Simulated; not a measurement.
# GeAsH3 (triplet): correlated methods under varied settings, part 2 of 2

Gaussian basis; the settings change from run to run. Earlier steps stand in the parts before.

### 5 MP2 on ROHF/cc-pVDZ

in.yaml

```yaml
crystal:
  periodic: [false, false, false]
  atoms:
    - {symbol: Ge, position_ang: [0.000000, 0.064628, 1.230152]}
    - {symbol: As, position_ang: [0.000000, -0.070415, -1.180173]}
    - {symbol: H, position_ang: [0.000000, -1.317769, 1.946080]}
    - {symbol: H, position_ang: [1.101747, 0.947133, -1.438211]}
    - {symbol: H, position_ang: [-1.101747, 0.947133, -1.438211]}
basis:
  gaussian: {orbitals: cc-pVDZ, fitting: {mean_field: def2-universal-jkfit}}
magnetization: {spin_polarized: false, initial_magnetization: 2}
correlation: {method: mp2, electrons: outside_noble_gas}
output: {forces: true}
```

Launch:

```bash
> dft run in.yaml --threads 1 --pin off --events-out ev --progress --plain --max-ram 2393MiB
```

The program printed:

```text
Functional definition: HF
  name "HF"
  cite "Fock, Z. Phys. 61, 126 (1930) doi:10.1007/BF01340294"
  parent pbe
  exchange = exact_x
  correlation = 0
586 factors; integrals over basis functions are off by at most 3.9e-1 eV
mean field evaluation 1: about -117312.7531 eV, gradient 9.4e0 eV
mean field evaluation 2: about -117313.5217 eV, gradient 3.1e0 eV
mean field evaluation 4: about -117313.7090 eV, gradient 6.6e-1 eV
mean field evaluation 8: about -117313.7229 eV, gradient 2.6e-6 eV
mean field -117313.72292832 eV, -4311.1997995184 hartree, gradient 2.6e-6 eV, S^2 2.000000; 0 other end points of the search recorded, 0 dependent functions left out
mean field evaluation 16: about -117313.8205 eV, gradient 1.9e-4 eV
28 core orbitals not correlated: weight in the atoms' cores, before any rotation towards them, 1.000 or more for the frozen orbitals, at most 0.000 for the correlated occupied ones
reference -117313.72292832 eV, -4311.1997995184 hartree; 7, 5 occupied and 34, 36 virtual orbitals, 586 factors
second order -4.80501361 eV of doubles, -0.04617356 eV of singles
the calculation of the forces begins
Total energy: -117318.57411549 eV, -4311.3780773587 hartree
Atom 0 at     0.000000     0.064628     1.230152 Å, force     0.000000    -0.067832     0.262457 eV/Å
Atom 1 at     0.000000    -0.070415    -1.180173 Å, force     0.000000     0.054847    -0.350820 eV/Å
Atom 2 at     0.000000    -1.317769     1.946080 Å, force     0.000000     0.091559    -0.007796 eV/Å
Atom 3 at     1.101747     0.947133    -1.438211 Å, force    -0.017699    -0.039287     0.048079 eV/Å
Atom 4 at    -1.101747     0.947133    -1.438211 Å, force     0.017699    -0.039287     0.048079 eV/Å
Dipole moment:     0.000000     0.107280    -0.087834 e Å
```

Run time: 3.7 s. Hardware: 1 thread of Arm Neoverse V1, shared host.

### 6 BCCD on ROHF/cc-pVDZ

in.yaml: that of step 5 with these lines changed.

```diff
@@ -9,5 +9,5 @@
 basis:
-  gaussian: {orbitals: cc-pVDZ, fitting: {mean_field: def2-universal-jkfit}}
+  gaussian: {orbitals: cc-pVDZ}
 magnetization: {spin_polarized: false, initial_magnetization: 2}
-correlation: {method: mp2, electrons: outside_noble_gas}
+correlation: {method: bccd, electrons: outside_noble_gas}
 output: {forces: true}
```

Launched as before.

The program printed:

```text
Functional definition: HF
  name "HF"
  cite "Fock, Z. Phys. 61, 126 (1930) doi:10.1007/BF01340294"
  parent pbe
  exchange = exact_x
  correlation = 0
786 factors; integrals over basis functions are off by at most 1.2e-3 eV
mean field evaluation 1: about -117312.7523 eV, gradient 9.4e0 eV
mean field evaluation 2: about -117312.7551 eV, gradient 9.4e0 eV
mean field evaluation 4: about -117313.6750 eV, gradient 1.2e0 eV
mean field evaluation 8: about -117313.7252 eV, gradient 2.7e-3 eV
mean field evaluation 16: about -117313.7194 eV, gradient 2.1e-1 eV
mean field evaluation 32: about -117309.8461 eV, gradient 3.4e-3 eV
mean field -117313.72519753 eV, -4311.1998829103 hartree, gradient 6.4e-6 eV, S^2 2.000000; 0 other end points of the search recorded, 0 dependent functions left out
mean field evaluation 64: about -117313.8228 eV, gradient 1.1e-4 eV
28 core orbitals not correlated: weight in the atoms' cores, before any rotation towards them, 1.000 or more for the frozen orbitals, at most 0.000 for the correlated occupied ones
reference -117313.72519753 eV, -4311.1998829103 hartree; 7, 5 occupied and 34, 36 virtual orbitals, 786 factors
second order -4.81270715 eV of doubles, -0.04617232 eV of singles
cycle   1  -5.60481713 eV  change   -7.4e-1 eV  update   7.4e-2
cycle   2  -5.87609200 eV  change   -2.7e-1 eV  update   3.2e-2
cycle   3  -5.89980861 eV  change   -2.4e-2 eV  update   1.6e-2
cycle   4  -5.89336835 eV  change    6.4e-3 eV  update   9.0e-3
cycle   5  -5.89077376 eV  change    2.6e-3 eV  update   4.6e-3
cycle   6  -5.88972369 eV  change    1.1e-3 eV  update   1.8e-3
cycle   7  -5.89028900 eV  change   -5.7e-4 eV  update   7.9e-4
cycle   8  -5.89049067 eV  change   -2.0e-4 eV  update   3.2e-4
cycle   9  -5.89036658 eV  change    1.2e-4 eV  update   1.3e-4
cycle  10  -5.89040071 eV  change   -3.4e-5 eV  update   5.7e-5
cycle  11  -5.89040955 eV  change   -8.8e-6 eV  update   2.6e-5
cycle  12  -5.89040984 eV  change   -2.9e-7 eV  update   8.5e-6
cycle  13  -5.89040386 eV  change    6.0e-6 eV  update   2.7e-6
cycle  14  -5.89040279 eV  change    1.1e-6 eV  update   1.0e-6
the calculation of the forces begins
Total energy: -117319.61560032 eV, -4311.4163512202 hartree
Atom 0 at     0.000000     0.064628     1.230152 Å, force    -0.000000     0.045105     0.382667 eV/Å
Atom 1 at     0.000000    -0.070415    -1.180173 Å, force     0.000000    -0.085849    -0.429026 eV/Å
Atom 2 at     0.000000    -1.317769     1.946080 Å, force     0.000000    -0.026329     0.039627 eV/Å
Atom 3 at     1.101747     0.947133    -1.438211 Å, force     0.064986     0.033537     0.003366 eV/Å
Atom 4 at    -1.101747     0.947133    -1.438211 Å, force    -0.064986     0.033537     0.003366 eV/Å
Dipole moment:     0.000000     0.095060    -0.110936 e Å
```

Run time: 11 s. Hardware: 1 thread of Arm Neoverse V1, shared host.

From the report: correlation -5.8904 eV; largest double amplitude 0.05.

### 7 BCCD on UHF/def2-SVP

in.yaml: that of step 6 with these lines changed.

```diff
@@ -9,5 +9,6 @@
 basis:
-  gaussian: {orbitals: cc-pVDZ}
-magnetization: {spin_polarized: false, initial_magnetization: 2}
+  gaussian: {orbitals: def2-SVP}
+magnetization: {spin_polarized: true, initial_magnetization: 2}
 correlation: {method: bccd, electrons: outside_noble_gas}
+accuracy: high
 output: {forces: true}
```

Launched as before.

The program printed:

```text
Functional definition: HF
  name "HF"
  cite "Fock, Z. Phys. 61, 126 (1930) doi:10.1007/BF01340294"
  parent pbe
  exchange = exact_x
  correlation = 0
1532 factors; integrals over basis functions are off by at most 9.1e-9 eV
mean field evaluation 1: about -117299.6527 eV, gradient 8.0e0 eV
mean field evaluation 2: about -117299.6755 eV, gradient 8.0e0 eV
mean field evaluation 4: about -117300.6992 eV, gradient 1.6e0 eV
mean field evaluation 8: about -117300.7593 eV, gradient 2.1e-1 eV
mean field evaluation 16: about -117300.7627 eV, gradient 3.1e-8 eV
mean field evaluation 32: about -117296.9838 eV, gradient 7.2e-1 eV
mean field -117300.76272877 eV, -4310.7235209697 hartree, gradient 3.1e-8 eV, S^2 2.017365; 0 other end points of the search recorded, 0 dependent functions left out
28 core orbitals not correlated: weight in the atoms' cores, before any rotation towards them, 1.000 or more for the frozen orbitals, at most 0.000 for the correlated occupied ones
reference -117300.76272877 eV, -4310.7235209697 hartree; 7, 5 occupied and 44, 46 virtual orbitals, 1532 factors
second order -4.83604042 eV of doubles, -0.00000000 eV of singles
cycle   1  -5.57091521 eV  change   -7.3e-1 eV  update   7.3e-2
cycle   2  -5.83990204 eV  change   -2.7e-1 eV  update   2.9e-2
cycle   3  -5.85820102 eV  change   -1.8e-2 eV  update   1.2e-2
cycle   4  -5.85203723 eV  change    6.2e-3 eV  update   5.7e-3
cycle   5  -5.85088908 eV  change    1.1e-3 eV  update   3.0e-3
cycle   6  -5.85050591 eV  change    3.8e-4 eV  update   1.4e-3
cycle   7  -5.85089513 eV  change   -3.9e-4 eV  update   6.9e-4
cycle   8  -5.85105585 eV  change   -1.6e-4 eV  update   2.7e-4
cycle   9  -5.85096272 eV  change    9.3e-5 eV  update   1.1e-4
cycle  10  -5.85098012 eV  change   -1.7e-5 eV  update   4.9e-5
cycle  11  -5.85098505 eV  change   -4.9e-6 eV  update   2.4e-5
cycle  12  -5.85098805 eV  change   -3.0e-6 eV  update   8.5e-6
cycle  13  -5.85098178 eV  change    6.3e-6 eV  update   3.0e-6
cycle  14  -5.85098062 eV  change    1.2e-6 eV  update   1.1e-6
cycle  15  -5.85098086 eV  change   -2.4e-7 eV  update   4.3e-7
cycle  16  -5.85098108 eV  change   -2.2e-7 eV  update   1.8e-7
cycle  17  -5.85098117 eV  change   -9.6e-8 eV  update   7.7e-8
cycle  18  -5.85098118 eV  change   -5.9e-9 eV  update   4.1e-8
cycle  19  -5.85098118 eV  change   -2.4e-9 eV  update   2.5e-8
cycle  20  -5.85098115 eV  change    3.1e-8 eV  update   7.0e-8
cycle  21  -5.85098115 eV  change    5.6e-9 eV  update   2.3e-8
cycle  22  -5.85098115 eV  change   -2.2e-9 eV  update   7.9e-9
cycle  23  -5.85098115 eV  change  -9.1e-10 eV  update   3.5e-9
cycle  24  -5.85098115 eV  change  -4.3e-10 eV  update   1.3e-9
the calculation of the forces begins
Total energy: -117306.61370992 eV, -4310.9385405610 hartree
Atom 0 at     0.000000     0.064628     1.230152 Å, force    -0.000000    -0.028221     0.365742 eV/Å
Atom 1 at     0.000000    -0.070415    -1.180173 Å, force     0.000000     0.039494    -0.412641 eV/Å
Atom 2 at     0.000000    -1.317769     1.946080 Å, force    -0.000000     0.041951     0.008942 eV/Å
Atom 3 at     1.101747     0.947133    -1.438211 Å, force    -0.000686    -0.026612     0.018979 eV/Å
Atom 4 at    -1.101747     0.947133    -1.438211 Å, force     0.000686    -0.026612     0.018979 eV/Å
Dipole moment:     0.000000     0.097396    -0.100817 e Å
```

Wall time 40 s (1 thread of Arm Neoverse V1, shared host); peak memory 0.64 GiB.

From the report: ⟨S²⟩ of the determinant 2.017 (pure triplet: 2.00); correlation -5.8510 eV; largest double amplitude 0.05.

### 8 The runs in one table

Where basis and cores are those of an earlier UCCSDT(Q)/cc-pVDZ run (-117319.8460 eV), and the state is the same kind, the miss against it is given. † marks a result that the program doubts.

```tsv
level	correlated	functions	energy (eV)	from UCCSDT(Q) (meV)	time
CCSD on UHF/cc-pVDZ	outside noble gas	69	-117319.6323	213.7	3 s
MRCISD+Q(relaxed)(8,6)/STO-3G †	outside noble gas	39	-115996.5992		7.5 s
NEVPT2(6,4)/cc-pVDZ †	outside noble gas	69	-117318.4177	1428.2	11 s
MP2 on ROHF/cc-pVDZ	outside noble gas	69	-117318.5741	1271.8	3.7 s
BCCD on ROHF/cc-pVDZ	outside noble gas	69	-117319.6156	230.4	11 s
BCCD on UHF/def2-SVP	outside noble gas	79	-117306.6137		40 s
```

### 9 Summary of results

What follows sums up all 2 parts.

```
quantity                       value
    runs                           6
quickest    CCSD on UHF/cc-pVDZ, 3 s
 slowest  BCCD on UHF/def2-SVP, 40 s
```

What this shows: Total energies in different bases, with other cores or another treatment of relativity can't be set against each other. BCCD on UHF/def2-SVP took 13 times as long as CCSD on UHF/cc-pVDZ; the jobs differ in more than the method. Among the correlated runs with a miss given, it spans +214 to +1428 meV.
